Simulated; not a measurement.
# SrCa: from a guess to a relaxed structure, part 2 of 4

Where does this trial cell of SrCa go when cell and atoms are let free?

DFT PBE, scalar-relativistic, plane waves, PAW. Earlier steps stand in the parts before.

## (3) Rough relaxation on the coarse mesh

File input.yaml:

```yaml
crystal:
  lattice:
    - [4.128338, 0.0, 0.0]
    - [0.0, 6.788745, 0.0]
    - [0.0, 0.0, 17.0]
  atoms:
    - { symbol: Sr, position: [0.0, 0.5, 0.57010285] }
    - { symbol: Ca, position: [0.0, 0.0, 0.42989715] }
  periodic: [true, true, false]
basis:
  ecutwfc: 420
kpoints:
  mp_grid: { grid: [4, 4, 1] }
hamiltonian:
  xc: pbe
scf:
  occupations: { method: gaussian, width: 0.1 }
  lower_state_search: "off"
output:
  forces: true
  stress: true
  eigenvalues: true
relax:
  adjacent_minimum: "off"
  f_tol: 0.04
  max_steps: 70
  cell: { stress_2d_tol: 0.16 }
```

The run is started by

```bash
$ dft run input.yaml --threads 1 --pin off --max-ram 2560MiB --backend cpu --events-out ev --progress --plain --runs-dir out
```

The program printed:

```text
Warning: crystal.periodic: the lattice vector that does not repeat stood 0.000° off the slab's normal, 17.000 Å along it as the deck builds it. The run solves the slab on a vector along the normal, 28.567 Å long, with every atom where it was (on the deck's vector they left 14.62 Å outside them, and the widest stretch free of ions among them is 2.38 Å). A fractional position that the run reports is one of the run's cell, which starts as this one, and not of the deck's: it goes into a deck with that cell's vectors. The slab on that cell runs as it stands in a deck that lists each atom with its symbol and moment, types crystal.periodic and leaves out crystal.checkpoint, crystal.saddle_side, crystal.structure_sha256, crystal.space_group, crystal.setting, crystal.reduce_to_primitive, crystal.supercell, crystal.defects and each atom's wyckoff. Where those keys changed the vectors of the plane, lay the indices of each lattice_plane and lattice_line anew on these rows. Along the normal they count this vector already. An outside_sphere can name other atoms there (type this run's as sites). In the order of the run's atom list the slab is: crystal.lattice: [[4.128338, 0.0, 0.0], [0.0, 6.788745, 0.0], [0.0, 0.0, 28.566993800000002]]; position: [0.0, 0.5, 0.3392638552678231]; position: [0.0, 0.0, 0.255828513184331];
Warning: RAYON_NUM_THREADS=1 ignored (pool sized by the plan → 1); use --threads N
crystal.periodic: the lattice vector that does not repeat stood 0.000° off the slab's normal, 17.000 Å along it as the deck builds it. The run solves the slab on a vector along the normal, 28.567 Å long, with every atom where it was (on the deck's vector they left 14.62 Å outside them, and the widest stretch free of ions among them is 2.38 Å). A fractional position that the run reports is one of the run's cell, which starts as this one, and not of the deck's: it goes into a deck with that cell's vectors. The slab on that cell runs as it stands in a deck that lists each atom with its symbol and moment, types crystal.periodic and leaves out crystal.checkpoint, crystal.saddle_side, crystal.structure_sha256, crystal.space_group, crystal.setting, crystal.reduce_to_primitive, crystal.supercell, crystal.defects and each atom's wyckoff. Where those keys changed the vectors of the plane, lay the indices of each lattice_plane and lattice_line anew on these rows. Along the normal they count this vector already. An outside_sphere can name other atoms there (type this run's as sites). In the order of the run's atom list the slab is: crystal.lattice: [[4.128338, 0.0, 0.0], [0.0, 6.788745, 0.0], [0.0, 0.0, 28.566993800000002]]; position: [0.0, 0.5, 0.3392638552678231]; position: [0.0, 0.0, 0.255828513184331];
Engine: dft, aarch64-unknown-linux-gnu
Pseudopotentials: kind: paw
Pseudopotential: Sr, paw, valence charge 10, recommended cutoff 420 eV (normal), Sr.paw
Pseudopotential: Ca, paw, valence charge 10, recommended cutoff 420 eV (normal), Ca.paw
Functional definition: PBE
  parameter kappa = 0.804
  parameter beta = 0.06672455060314922
  exchange = pbe_x(kappa = kappa, mu = beta*pi^2/3)
  correlation = pbe_c(beta = beta)
Crystal: 2 atoms, lattice volume = 800.625 Å³
Basis set: ecut = 420 eV, 15617 PW (Γ), exchange–correlation on 60×96×384 points (8 copies of the dense FFT grid, shifted against one another)
Bands: 14, of which v1, the nominal top of the filled ones, is band 10 counted from 1 (9 counted from 0)
Symmetry: 4 space group operations
Space group: Pmm2 (ITA 25), of the structure as read, at distance tolerance 9.3e-5 Å
k-points: 9 of 16
Non-local potential: Sr, projectors of the file, l = 0: 3, l = 1: 2, l = 2: 2
Non-local potential: Ca, projectors of the file, l = 0: 3, l = 1: 2, l = 2: 2
PAW form: soft (Blöchl's): semilocal exchange-correlation on the pseudo side does not see the compensation charge
PAW one-centre angular grid: Sr, 110 points (default); XC on 64 Gauss nodes
PAW one-centre angular grid: Ca, 110 points (default); XC on 64 Gauss nodes
Initial density: superposition of atomic densities (neutral atoms: chi_scale 0, normalization atom), corrected by the library's trained network
Initial wavefunctions: pseudopotential atomic-orbital guess
Functional: x = pbe(κ = 0.804, μ = 0.2195149727645171), c = pbe(β = 0.06672455060314922)
SCF iter   1: F=—  HF=-5359.044779 eV  |F-HF|=—  |Δ(HF+E_count)|=         —  Δρ=7.00e-4  dr2=1.41e-2  ethr=1.77e-3  ⟨swp⟩=14.2  Hψ=1408  notcnv=0
preconditioner: auto → LDOS  [metal: Δε(μ)=0.093 eV  Ē_g=1.719 eV  σ=0.100 eV  W_gap=0.47  n_scr=34 (ndim 8)  ℏωp=2.6 eV  f_vac=0.718  D(μ)=3.56/eV (n_scr^D=8)  β→1.0]
SCF iter   2: F=—  HF=-5359.048285 eV  |F-HF|=—  |Δ(HF+E_count)|=   3.51e-3  Δρ=4.02e-4  dr2=5.01e-3  ethr=7.06e-5  ⟨swp⟩=3.1  Hψ=333  notcnv=0
SCF iter   3: F=—  HF=-5359.047997 eV  |F-HF|=—  |Δ(HF+E_count)|=   2.89e-4  Δρ=2.51e-4  dr2=8.45e-4  ethr=2.50e-5  ⟨swp⟩=2.3  Hψ=226  notcnv=0
SCF iter   4: F=—  HF=-5359.047989 eV  |F-HF|=—  |Δ(HF+E_count)|=   8.43e-6  Δρ=8.46e-5  dr2=1.47e-4  ethr=4.22e-6  ⟨swp⟩=2.0  Hψ=221  notcnv=0
SCF iter   5: F=—  HF=-5359.048013 eV  |F-HF|=—  |Δ(HF+E_count)|=   2.48e-5  Δρ=3.39e-5  dr2=2.09e-5  ethr=7.35e-7  ⟨swp⟩=2.0  Hψ=202  notcnv=0
SCF iter   6: F=—  HF=-5359.048084 eV  |F-HF|=—  |Δ(HF+E_count)|=   7.03e-5  Δρ=2.62e-5  dr2=1.51e-5  ethr=1.04e-7  ⟨swp⟩=2.2  Hψ=204  notcnv=0
SCF iter   7: F=—  HF=-5359.048082 eV  |F-HF|=—  |Δ(HF+E_count)|=   1.54e-6  Δρ=4.85e-6  dr2=6.02e-7  ethr=7.53e-8  ⟨swp⟩=2.0  Hψ=194  notcnv=0
SCF iter   8: F=-5359.048082 eV  HF=-5359.048082 eV  |F-HF|=2.46e-8  |Δ(HF+E_count)|=   1.91e-7  Δρ=1.19e-6  dr2=8.22e-8  ethr=5.00e-10  ⟨swp⟩=7.8  Hψ=844  notcnv=0
SCF 1 converged in 8 iterations: F = -5359.048082 eV  dr2 = 8.22e-8
relax step   1: F+E_penalty+E_count = -5359.04808223 eV  Δ(F+E_penalty+E_count) = +0.000e0 eV  max|allowed force component| = 1.434e-1 eV/Å  Δτ_max = 0.0000 Å  P = -0.564 N/m  Ω = 800.625 Å³  fix = [c, alpha, beta]  reactions: c +0.000 N/m  (8 SCF iters, dr2 threshold 1.00e-7 eV, accepted)
Crystal: 2 atoms, lattice volume = 790.527 Å³
Basis set: ecut = 420 eV, 15421 PW (Γ), exchange–correlation on 60×96×384 points (8 copies of the dense FFT grid, shifted against one another)
Initial density: handed on by an earlier stage of this run
Initial wavefunctions: those handed on with the density
iter 1 solved again at ethr=8.83e-6 eV; its pass at ethr=3.10e-3 eV (dr2=1.77e-3 eV) is discarded
SCF iter   1: F=—  HF=-5359.069845 eV  |F-HF|=—  |Δ(HF+E_count)|=         —  Δρ=2.66e-4  dr2=2.49e-3  ethr=8.83e-6  ⟨swp⟩=3.6  Hψ=1385  notcnv=0
eigensolver tolerance schedule calibrated: the retry pair's looser diagonalisation under-reported the residual by θ = 0.29 (0.11/decade); ethr = c·dr2/N_el runs at the constant in force after the calibration composes with the one it found (an armed cap, an earlier calibration), c = 7.7e-2
preconditioner: auto → LDOS  [insulator: Δε(μ)=0.128 eV  Ē_g=1.713 eV  σ=0.100 eV  W_gap=0.60  n_scr=34 (ndim 8)  ℏωp=2.6 eV  f_vac=0.720  D(μ)=3.46/eV (n_scr^D=8)  ε∞_Penn≈3.4  β→1.0]
SCF iter   2: F=—  HF=-5359.069444 eV  |F-HF|=—  |Δ(HF+E_count)|=   4.01e-4  Δρ=1.49e-4  dr2=4.00e-4  ethr=8.83e-6  ⟨swp⟩=2.0  Hψ=203  notcnv=0
SCF iter   3: F=—  HF=-5359.069408 eV  |F-HF|=—  |Δ(HF+E_count)|=   3.61e-5  Δρ=5.97e-5  dr2=6.46e-5  ethr=1.53e-6  ⟨swp⟩=2.0  Hψ=199  notcnv=0
SCF iter   4: F=—  HF=-5359.069492 eV  |F-HF|=—  |Δ(HF+E_count)|=   8.38e-5  Δρ=1.47e-5  dr2=5.50e-6  ethr=2.48e-7  ⟨swp⟩=2.0  Hψ=197  notcnv=0
SCF iter   5: F=—  HF=-5359.069494 eV  |F-HF|=—  |Δ(HF+E_count)|=   2.00e-6  Δρ=5.08e-6  dr2=4.90e-7  ethr=2.11e-8  ⟨swp⟩=3.4  Hψ=219  notcnv=0
SCF iter   6: F=-5359.069494 eV  HF=-5359.069494 eV  |F-HF|=1.16e-8  |Δ(HF+E_count)|=   7.81e-8  Δρ=1.72e-6  dr2=1.11e-7  ethr=7.67e-10  ⟨swp⟩=9.3  Hψ=757  notcnv=0
SCF 2 converged in 6 iterations: F = -5359.069494 eV  dr2 = 1.11e-7
relax step   2: F+E_penalty+E_count = -5359.06949429 eV  Δ(F+E_penalty+E_count) = -2.141e-2 eV  max|allowed force component| = 1.060e-1 eV/Å  Δτ_max = 0.0341 Å  P = -0.516 N/m  Ω = 790.527 Å³  energy of the carried Pulay correction = +3.149e-5 eV  fix = [c, alpha, beta]  reactions: c +0.000 N/m  (6 SCF iters, dr2 threshold 2.00e-7 eV, accepted)
Crystal: 2 atoms, lattice volume = 729.295 Å³
Basis set: ecut = 420 eV, 14303 PW (Γ), exchange–correlation on 60×96×384 points (8 copies of the dense FFT grid, shifted against one another)
iter 1 solved again at ethr=3.15e-4 eV; its pass at ethr=3.10e-3 eV (dr2=6.29e-2 eV) is discarded
SCF iter   1: F=—  HF=-5359.129260 eV  |F-HF|=—  |Δ(HF+E_count)|=         —  Δρ=1.30e-3  dr2=6.75e-2  ethr=3.15e-4  ⟨swp⟩=1.6  Hψ=1456  notcnv=0
preconditioner: auto → LDOS  [metal: Δε(μ)=0.080 eV  Ē_g=1.755 eV  σ=0.100 eV  W_gap=0.39  n_scr=34 (ndim 8)  ℏωp=2.8 eV  f_vac=0.726  D(μ)=3.08/eV (n_scr^D=6)  β→1.0]
SCF iter   2: F=—  HF=-5359.117609 eV  |F-HF|=—  |Δ(HF+E_count)|=   1.17e-2  Δρ=7.06e-4  dr2=7.86e-3  ethr=3.15e-4  ⟨swp⟩=2.7  Hψ=239  notcnv=0
SCF iter   3: F=—  HF=-5359.116758 eV  |F-HF|=—  |Δ(HF+E_count)|=   8.52e-4  Δρ=3.01e-4  dr2=1.46e-3  ethr=3.93e-5  ⟨swp⟩=2.1  Hψ=213  notcnv=0
SCF iter   4: F=—  HF=-5359.116510 eV  |F-HF|=—  |Δ(HF+E_count)|=   2.48e-4  Δρ=6.67e-5  dr2=1.14e-4  ethr=7.30e-6  ⟨swp⟩=2.0  Hψ=196  notcnv=0
SCF iter   5: F=—  HF=-5359.116636 eV  |F-HF|=—  |Δ(HF+E_count)|=   1.26e-4  Δρ=3.26e-5  dr2=2.76e-5  ethr=5.72e-7  ⟨swp⟩=3.3  Hψ=222  notcnv=0
SCF iter   6: F=—  HF=-5359.116637 eV  |F-HF|=—  |Δ(HF+E_count)|=   1.40e-6  Δρ=7.04e-6  dr2=2.05e-6  ethr=1.38e-7  ⟨swp⟩=2.8  Hψ=202  notcnv=0
SCF iter   7: F=—  HF=-5359.116639 eV  |F-HF|=—  |Δ(HF+E_count)|=   1.60e-6  Δρ=3.23e-6  dr2=2.17e-7  ethr=1.02e-8  ⟨swp⟩=2.0  Hψ=147  notcnv=0
SCF iter   8: F=-5359.116639 eV  HF=-5359.116639 eV  |F-HF|=1.70e-8  |Δ(HF+E_count)|=   3.51e-7  Δρ=1.03e-6  dr2=1.25e-8  ethr=1.00e-9  ⟨swp⟩=10.6  Hψ=774  notcnv=0
SCF 3 converged in 8 iterations: F = -5359.116639 eV  dr2 = 1.25e-8
relax step   3: F+E_penalty+E_count = -5359.11663897 eV  Δ(F+E_penalty+E_count) = -4.714e-2 eV  max|allowed force component| = 1.268e-1 eV/Å  Δτ_max = 0.1270 Å  P = -0.093 N/m  Ω = 729.295 Å³  energy of the carried Pulay correction = +2.313e-4 eV  fix = [c, alpha, beta]  reactions: c +0.000 N/m  (8 SCF iters, dr2 threshold 2.00e-7 eV, accepted)
[... from here on, the SCF cycles and remarks between the steps are left out ...]
relax step   4: F+E_penalty+E_count = -5359.12796939 eV  Δ(F+E_penalty+E_count) = -1.133e-2 eV  max|allowed force component| = 7.801e-2 eV/Å  Δτ_max = 0.0509 Å  P = -0.155 N/m  Ω = 726.152 Å³  energy of the carried Pulay correction = +2.420e-4 eV  fix = [c, alpha, beta]  reactions: c +0.000 N/m  (7 SCF iters, dr2 threshold 2.00e-7 eV, accepted)
relax step   5: F+E_penalty+E_count = -5359.17031619 eV  Δ(F+E_penalty+E_count) = -4.235e-2 eV  max|allowed force component| = 4.047e-2 eV/Å  Δτ_max = 0.1946 Å  P = -0.214 N/m  Ω = 680.735 Å³  energy of the carried Pulay correction = +4.016e-4 eV  fix = [c, alpha, beta]  reactions: c +0.000 N/m  (8 SCF iters, dr2 threshold 2.00e-7 eV, accepted)
relax step   6: F+E_penalty+E_count = -5359.23781696 eV  Δ(F+E_penalty+E_count) = -6.750e-2 eV  max|allowed force component| = 8.514e-2 eV/Å  Δτ_max = 0.1173 Å  P = -0.309 N/m  Ω = 636.499 Å³  energy of the carried Pulay correction = +5.668e-4 eV  fix = [c, alpha, beta]  reactions: c +0.000 N/m  (7 SCF iters, dr2 threshold 2.00e-7 eV, accepted)
relax step   7: F+E_penalty+E_count = -5359.34130356 eV  Δ(F+E_penalty+E_count) = -1.035e-1 eV  max|allowed force component| = 1.182e-1 eV/Å  Δτ_max = 0.0786 Å  P = -0.436 N/m  Ω = 595.241 Å³  energy of the carried Pulay correction = +7.304e-4 eV  fix = [c, alpha, beta]  reactions: c +0.000 N/m  (9 SCF iters, dr2 threshold 2.00e-7 eV, accepted)
relax step   8: F+E_penalty+E_count = -5359.47783241 eV  Δ(F+E_penalty+E_count) = -1.365e-1 eV  max|allowed force component| = 1.291e-1 eV/Å  Δτ_max = 0.0460 Å  P = -0.525 N/m  Ω = 556.259 Å³  energy of the carried Pulay correction = +8.941e-4 eV  fix = [c, alpha, beta]  reactions: c +0.000 N/m  (6 SCF iters, dr2 threshold 2.00e-7 eV, accepted)
relax step   9: F+E_penalty+E_count = -5359.63944657 eV  Δ(F+E_penalty+E_count) = -1.616e-1 eV  max|allowed force component| = 1.255e-1 eV/Å  Δτ_max = 0.0355 Å  P = -0.551 N/m  Ω = 517.830 Å³  energy of the carried Pulay correction = +1.065e-3 eV  fix = [c, alpha, beta]  reactions: c +0.000 N/m  (7 SCF iters, dr2 threshold 2.00e-7 eV, accepted)
relax step  10: F+E_penalty+E_count = -5359.81639655 eV  Δ(F+E_penalty+E_count) = -1.769e-1 eV  max|allowed force component| = 4.969e-2 eV/Å  Δτ_max = 0.0399 Å  P = -0.540 N/m  Ω = 484.899 Å³  energy of the carried Pulay correction = +1.219e-3 eV  fix = [c, alpha, beta]  reactions: c +0.000 N/m  (7 SCF iters, dr2 threshold 2.00e-7 eV, accepted)
relax step  11: F+E_penalty+E_count = -5359.92607817 eV  Δ(F+E_penalty+E_count) = -1.097e-1 eV  max|allowed force component| = 1.363e-2 eV/Å  Δτ_max = 0.0665 Å  P = -0.378 N/m  Ω = 458.266 Å³  energy of the carried Pulay correction = +1.350e-3 eV  fix = [c, alpha, beta]  reactions: c +0.000 N/m  (7 SCF iters, dr2 threshold 2.00e-7 eV, accepted)
relax step  12: F+E_penalty+E_count = -5359.94492588 eV  Δ(F+E_penalty+E_count) = -1.885e-2 eV  max|allowed force component| = 1.462e-3 eV/Å  Δτ_max = 0.0173 Å  P = -0.037 N/m  Ω = 442.312 Å³  energy of the carried Pulay correction = +1.431e-3 eV  fix = [c, alpha, beta]  reactions: c +0.000 N/m  (6 SCF iters, dr2 threshold 2.00e-7 eV, accepted)
Basis set: ecut = 420 eV, 8691 PW (Γ), exchange–correlation on 54×54×384 points (8 copies of the dense FFT grid, shifted against one another)
Initial wavefunctions: pseudopotential atomic-orbital guess (no wavefunctions were taken with the density)
iter 1 solved again at ethr=1.09e-5 eV; its pass at ethr=3.10e-3 eV (dr2=2.19e-3 eV) is discarded
SCF iter   1: F=—  HF=-5359.944479 eV  |F-HF|=—  |Δ(HF+E_count)|=         —  Δρ=5.73e-5  dr2=2.19e-6  ethr=1.09e-5  ⟨swp⟩=3.8  Hψ=1783  notcnv=0
eigensolver tolerance schedule: the retry pair's looser diagonalisation over-reported the residual by 997.80 of it (diagonalisation noise at an unbounded share of the residual, at the tolerance the schedule requests for it); recorded, not acted on — ethr = c·dr2/N_el stays at c = 1.0e-1
preconditioner: auto → LDOS  [insulator: Δε(μ)=0.358 eV  Ē_g=2.031 eV  σ=0.100 eV  W_gap=0.53  n_scr=22 (ndim 8)  ℏωp=3.5 eV  f_vac=0.679  D(μ)=1.96/eV (n_scr^D=8)  ε∞_Penn≈4.0  β→1.0]
SCF iter   2: F=—  HF=-5359.944510 eV  |F-HF|=—  |Δ(HF+E_count)|=   3.11e-5  Δρ=1.40e-5  dr2=1.04e-6  ethr=1.10e-8  ⟨swp⟩=4.9  Hψ=398  notcnv=0
SCF iter   3: F=—  HF=-5359.944510 eV  |F-HF|=—  |Δ(HF+E_count)|=   2.69e-7  Δρ=3.43e-6  dr2=7.55e-8  ethr=5.18e-9  ⟨swp⟩=3.0  Hψ=236  notcnv=0
SCF iter   4: F=—  HF=-5359.944510 eV  |F-HF|=—  |Δ(HF+E_count)|=   8.76e-9  Δρ=5.86e-7  dr2=5.52e-9  ethr=3.78e-10  ⟨swp⟩=3.0  Hψ=257  notcnv=0
SCF iter   5: F=—  HF=-5359.944510 eV  |F-HF|=—  |Δ(HF+E_count)|=   1.81e-9  Δρ=3.03e-7  dr2=1.38e-9  ethr=2.76e-11  ⟨swp⟩=2.1  Hψ=200  notcnv=0
SCF iter   6: F=—  HF=-5359.944510 eV  |F-HF|=—  |Δ(HF+E_count)|=  4.59e-10  Δρ=1.95e-7  dr2=4.96e-10  ethr=6.89e-12  ⟨swp⟩=2.3  Hψ=210  notcnv=0
SCF iter   7: F=-5359.944510 eV  HF=-5359.944510 eV  |F-HF|=1.74e-10  |Δ(HF+E_count)|=  8.28e-11  Δρ=4.18e-8  dr2=2.63e-11  ethr=1.00e-12  ⟨swp⟩=8.8  Hψ=920  notcnv=0
SCF 13 converged in 7 iterations: F = -5359.944510 eV  dr2 = 2.63e-11
relax step  13: F+E_penalty+E_count = -5359.94450962 eV  Δ(F+E_penalty+E_count) = +4.163e-4 eV  max|allowed force component| = 1.450e-3 eV/Å  Δτ_max = 0.0000 Å  P = -0.039 N/m  Ω = 442.312 Å³  fix = [c, alpha, beta]  reactions: c +0.000 N/m  stress off target by 5.85e-2 N/m on what of the cell is left free  SCF on the basis re-selected at this cell (its energy is not comparable with the rows above)  (7 SCF iters)
basis re-selected at this cell: Δ(F+E_penalty+E_count) = +4.163e-4 eV, ΔP = -0.002 N/m vs the last step (what re-selecting the basis moved, of the pressure what is left beyond the Pulay correction that the steps carried, after the strain that the cell walked since its last selection, with what the two solves' SCF thresholds leave and, on support functions, any second-order correction that the steps lacked; it is no measure of the basis error at this ecutwfc). The dense FFT grid was sized anew with the basis: this SCF ran on 27×27×192 points, the steps before it on 30×48×192, so part of this shift can come from that change (see relax.cell in the input reference). This SCF's stress stands 5.85e-2 N/m from its target on what of the cell is left free (relax.cell.stress_2d_tol is 1.60e-1 N/m) and its largest allowed force component is 1.45e-3 eV/Å (relax.f_tol is 4.00e-2 eV/Å): within both
SCF converged after 7 iterations
Free energy (F): -5359.944510 eV
Harris-Foulkes:  -5359.944510 eV  (|F-HF|=1.74e-10)
Internal energy: -5359.934705 eV  (E = F + TS)
E sigma→0 (E₀):  -5359.939607 eV
Entropy (-TS):   -0.009805 eV (-4.902 meV/atom)
Fermi energy:    -2.567534 eV
--- Per-component energies (eV) ---
  E_band       = -472.270695
  E_kinetic    = 515.122975
  E_local      = -13845.237899  (includes V_loc(G=0)·N_el)
  E_nonlocal   = 266.758108
  E_hartree    = 6511.593366
  E_xc         = -305.865042
  E_vxc        = -326.955315  (∫ρ·V_xc dr)
  E_paw        = -3552.924939  (= ΣΔE_a)
  E_vpaw       = -105.144970  (= ΣTr[D̂ρ^β])
  E_aug_tail   = -0.000007  (compensation charges beyond the density's cutoff)
  E_ewald      = 5050.618733
  E_smearing   = -0.009805  (= −TS)
  E_closure    = 0.000000  (closes the sum)
  Σ components = -5359.944510   (vs F -5359.944510, Δ=0.00e0)
--- Forces (eV/Å), atoms counted from 1 ---
  atom   1  Sr    -0.00000000     0.00000000    -0.00144950
  atom   2  Ca     0.00000000    -0.00000000     0.00145104
  max |Σ_I F_I| component: 1.53e-6 eV/Å
--- 2D stress c σ (N/m, compression-positive) ---
       -0.018731      -0.000000      -0.000000
       -0.000000      -0.058459       0.000000
        0.000000       0.000000       0.000000
  P = ½ c Tr σ = -0.0386 N/m
--- Band table (eV; the first three rows and the last of 9) ---
  k-point 0: bands = ["-45.4105", "-39.5250", "-26.4476", "-26.3159", "-26.3079", "-21.5656", "-21.3824", "-21.3739", "-5.8535", "-4.5927", "-2.5195", "-2.1347", "-1.8821", "-1.5862"]
  k-point 1: bands = ["-45.4089", "-39.5195", "-26.4448", "-26.3435", "-26.3058", "-21.5551", "-21.4822", "-21.3659", "-5.1700", "-3.9274", "-2.3521", "-2.1377", "-1.6698", "-1.5697"]
  k-point 2: bands = ["-45.4073", "-39.5139", "-26.4421", "-26.3710", "-26.3037", "-21.5795", "-21.5446", "-21.3579", "-3.5958", "-3.5419", "-2.3648", "-2.2905", "-1.9518", "-1.8729"]
  k-point 8: bands = ["-45.4025", "-39.4977", "-26.4351", "-26.3763", "-26.3631", "-21.6069", "-21.5472", "-21.5181", "-2.9194", "-2.5616", "-1.9402", "-1.8094", "-1.1132", "-0.9221"]
--- Relaxed structure (12 steps of the walk, 12 accepted, 1 SCFs on fresh bases) ---
  F+E_penalty+E_count = -5359.94450962 eV   max|allowed force component| = 1.450e-3 eV/Å   (the final SCF, on the basis selected at the relaxed cell)
  cell:  # Å, volume = 442.3115 Å³
    - [3.875110432001058, 0.0, 0.0]
    - [0.0, 3.995578282919922, 0.0]
    - [0.0, 0.0, 28.566993800000002]
  atoms:
    - { symbol: Sr, position: [0.0, 0.5, 0.35347417509225976] }
    - { symbol: Ca, position: [0.0, 0.0, 0.2416181933598943] }
```

Wall time 4.7 min (1 thread of Arm Neoverse N1, shared host); peak memory 0.65 GiB.

Relaxation path:

```
step  energy from step 1 (eV/cell)  largest force component (eV/Å)  area (Å²)
   1                        0.0000                          0.1434     28.026
   2                       -0.0214                          0.1060     27.673
   3                       -0.0686                          0.1268     25.529
   4                       -0.0799                          0.0780     25.419
   5                       -0.1222                          0.0405     23.829
   6                       -0.1897                          0.0851     22.281
   7                       -0.2932                          0.1182     20.837
   8                       -0.4297                          0.1291     19.472
   9                       -0.5914                          0.1255     18.127
  10                       -0.7683                          0.0497     16.974
  11                       -0.8780                          0.0136     16.042
  12                       -0.8968                          0.0015     15.483
  13                       -0.8964                          0.0014     15.483
```

Step 1 is the start. The plane-wave basis is chosen anew at step 13, where the geometry repeats and the energy can jump. The program itself set the box along c to 28.6 Å, to cut off the images.

|  | before | after |
| --- | --- | --- |
| a (Å) | 4.128 | 3.875 |
| b (Å) | 6.789 | 3.996 |
| γ (°) | 90.0 | 90.0 |
| area (Å²/atom) | 14.01 | 7.74 |
| thickness between outermost nuclei (Å) | 2.38 | 3.20 |
| shortest distance (Å) | 4.128 | 3.769 |
| layer group | pmm2 (No. 23) | pmm2 (No. 23) |

(Part 2 of 4 ends here.)
